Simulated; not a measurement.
# TaVCu6Se8 (P-4m2): conversion between chain and input file

The task is a conversion between chain and input file, for TaVCu6Se8 (P-4m2).

Program: the Python package of the program. These are calculated values, not measurements.

## (1) Starting point

The structure is tetragonal, space group P-4m2 (No. 115). Conventional cell: a = 7.998 Å, b = 7.998 Å, c = 5.656 Å, α = 90.00°, β = 90.00°, γ = 90.00°. Ta (site symmetry -4m2) is surrounded by 4 Se at 2.46 Å and 6 Cu at 2.83 to 2.85 Å. V (site symmetry -4m2) has 4 Se at 2.37 Å as nearest neighbours. Around Cu (site symmetry 2) lie 4 Se at 2.41 to 2.47 Å. Cu (site symmetry -4m2) has 4 Se at 2.46 Å as nearest neighbours. Around Cu (site symmetry -4m2) lie 4 Se at 2.42 Å. Se (site symmetry m) is surrounded by 1 V at 2.37 Å and 3 Cu at 2.41 to 2.42 Å. Around Se (site symmetry m) lie 3 Cu at 2.46 to 2.47 Å and 1 Ta at 2.46 Å.

No structure file is read: the coordinates are typed or built in the script.

## (2) The script

convert.py reads:

```python
"""Chain to YAML and back, for TaVCu6Se8."""

from pathlib import Path

import dft as az


def main() -> None:
    crystal = (
        az.Lattice.of([7.99832, 0.0, 0.0], [0.0, 7.99832, 0.0], [0.0, 0.0, 5.65563])
        .atom("Ta", [0.0, 0.0, 0.0])
        .atom("V", [0.5, 0.5, 0.0])
        .atom("Cu", [0.25206, 0.74794, 0.0])
        .atom("Cu", [0.74794, 0.25206, 0.0])
        .atom("Cu", [0.25206, 0.25206, 0.0])
        .atom("Cu", [0.74794, 0.74794, 0.0])
        .atom("Cu", [0.0, 0.0, 0.5])
        .atom("Cu", [0.5, 0.5, 0.5])
        .atom("Se", [0.5, 0.25865, 0.75827])
        .atom("Se", [0.0, 0.74839, 0.74881])
        .atom("Se", [0.5, 0.74135, 0.75827])
        .atom("Se", [0.0, 0.25161, 0.74881])
        .atom("Se", [0.74839, 0.0, 0.25119])
        .atom("Se", [0.25865, 0.5, 0.24173])
        .atom("Se", [0.25161, 0.0, 0.25119])
        .atom("Se", [0.74135, 0.5, 0.24173])
        .moments(V=1.0)
    )

    setup = (
        crystal.calculation()
        .functional("PBEsol")
        .pseudopotentials("paw")
        .basis(17 * az.Ha)
        .kpoints(2, 2, 3)
        .occupations("Marzari-Vanderbilt")
        .spin(az.SpinTreatment.COLLINEAR)
        .hubbard("V", "d", u_eff=2.0)
        .relax(cell=True, pressure=1)
    )
    Path("written.yaml").write_text(setup.to_yaml())
    back = az.Calculation.from_yaml("written.yaml")
    print(back.to_python())
    print("same input:", back.to_yaml() == setup.to_yaml())


if __name__ == "__main__":
    main()
```

## (3) Running it

On the command line:

```bash
$ python convert.py
```

Output:

```text
(
    az.Lattice.of(((7.99832, 0.0, 0.0), (0.0, 7.99832, 0.0), (0.0, 0.0, 5.65563)))
    .atom("Ta", (0.0, 0.0, 0.0))
    .atom("V", (0.5, 0.5, 0.0))
    .atom("Cu", (0.25206, 0.74794, 0.0))
    .atom("Cu", (0.74794, 0.25206, 0.0))
    .atom("Cu", (0.25206, 0.25206, 0.0))
    .atom("Cu", (0.74794, 0.74794, 0.0))
    .atom("Cu", (0.0, 0.0, 0.5))
    .atom("Cu", (0.5, 0.5, 0.5))
    .atom("Se", (0.5, 0.25865, 0.75827))
    .atom("Se", (0.0, 0.74839, 0.74881))
    .atom("Se", (0.5, 0.74135, 0.75827))
    .atom("Se", (0.0, 0.25161, 0.74881))
    .atom("Se", (0.74839, 0.0, 0.25119))
    .atom("Se", (0.25865, 0.5, 0.24173))
    .atom("Se", (0.25161, 0.0, 0.25119))
    .atom("Se", (0.74135, 0.5, 0.24173))
    .moments({"V": 1.0})
    .calculation()
    .basis(cutoff=462.593566181796)
    .kpoints(2, 2, 3)
    .functional("pbesol")
    .pseudopotentials(kind="paw")
    .hubbard("V", "d", u_eff=2.0)
    .spin("collinear")
    .occupations(method="cold")
    .relax(cell=True, pressure=1.0)
)

same input: True
```

Run time: 0.5 s. Hardware: 1 thread of Intel Xeon Platinum 8259CL at 2.50GHz (Skylake/Cascade Lake), shared host.

It wrote written.yaml:

```yaml
crystal:
  lattice:
    - [7.99832, 0.0, 0.0]
    - [0.0, 7.99832, 0.0]
    - [0.0, 0.0, 5.65563]
  atoms:
    - { symbol: Ta, position: [0.0, 0.0, 0.0] }
    - { symbol: V, position: [0.5, 0.5, 0.0] }
    - { symbol: Cu, position: [0.25206, 0.74794, 0.0] }
    - { symbol: Cu, position: [0.74794, 0.25206, 0.0] }
    - { symbol: Cu, position: [0.25206, 0.25206, 0.0] }
    - { symbol: Cu, position: [0.74794, 0.74794, 0.0] }
    - { symbol: Cu, position: [0.0, 0.0, 0.5] }
    - { symbol: Cu, position: [0.5, 0.5, 0.5] }
    - { symbol: Se, position: [0.5, 0.25865, 0.75827] }
    - { symbol: Se, position: [0.0, 0.74839, 0.74881] }
    - { symbol: Se, position: [0.5, 0.74135, 0.75827] }
    - { symbol: Se, position: [0.0, 0.25161, 0.74881] }
    - { symbol: Se, position: [0.74839, 0.0, 0.25119] }
    - { symbol: Se, position: [0.25865, 0.5, 0.24173] }
    - { symbol: Se, position: [0.25161, 0.0, 0.25119] }
    - { symbol: Se, position: [0.74135, 0.5, 0.24173] }
basis:
  ecutwfc: 462.593566181796
kpoints:
  mp_grid:
    grid: [2, 2, 3]
hamiltonian:
  xc: pbesol
  pseudopotentials:
    kind: paw
  hubbard:
    - { species: V, l: d, u_eff: 2.0 }
magnetization:
  spin_polarized: true
  per_species:
    V: 1.0
scf:
  occupations:
    method: cold
relax:
  cell:
    p_target: 1.0
```

## (4) Outcome

| quantity | value |
| --- | --- |
| runs of the engine | 0 |

In words: No electrons are solved here; the output follows from the input alone. The input is only written out: it wasn't run, and its settings aren't tested.
